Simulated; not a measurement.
# Cd2S: the effect of target pressure

The system is Cd2S.

```
CELL_PARAMETERS angstrom
3.96267 0.00000 0.00000
-1.98134 3.43177 0.00000
0.00000 0.00000 5.80919
ATOMIC_POSITIONS crystal
Cd 0.33333 0.66667 0.93272
Cd 0.66667 0.33333 0.57873
S 0.33333 0.66667 0.36571
```

The cell comes from a database or a generator and needn't be the stable form of this composition.

Alike in all runs:

```yaml
Program: an electronic-structure code
Task: relaxation of cell and atoms
Functional: PBE
Potentials_or_basis: built-in PAW
Cutoff: "420 eV (not typed: the program's choice for these potentials)"
k_mesh: 8 × 8 × 5
Occupations: fermi-dirac, width 0.05 eV
Spin: no spin polarisation
```

Each run relaxes the cell or the atoms first.

```tsv
target pressure	relaxed volume (Å³/atom)	gap on the mesh (eV)
0 GPa	26.32	0.23
2 GPa	24.95	0.19
5 GPa	23.42	0.18
10 GPa	?	?
20 GPa	19.17	none
30 GPa	17.55	none
```

Question: What does the run with target pressure 10 GPa give?

Answer: Relaxed volume 21.61 Å³/atom; gap on the mesh 0.16 eV.

Worked out: In Murnaghan's law V^(-B') rises as a straight line in P. The other rows fit best with B' = 3.3, V0 = 26.31 Å³/atom and B0 = 35 GPa, which gives 21.55 Å³/atom at 10 GPa, against the run's 21.61.

Caveats: the plane-wave basis is chosen anew once the cell has moved, so the energies of steps on either side of that aren't comparable; odd divisions of the mesh miss points on the zone boundary, where band edges often lie, so the gap on the mesh can be too wide (some runs); the volume moved by over 15 % (some runs).

A k mesh can miss the band edges.

A gap of «none» marks a metal or a gap under the smearing width.

Run times: 6 timed runs behind this (PBE cell relaxation; inputs of 3 atoms) took 17 to 52 s of wall time each (median 27 s), on 2 threads of Arm Neoverse V2. Launch command: `dft run input.yaml --threads 2 --pin off --max-ram 5632MiB --backend cpu --events-out ev --progress --plain --runs-dir out`. The hosts were shared, so the times are rough. The program was a development build.
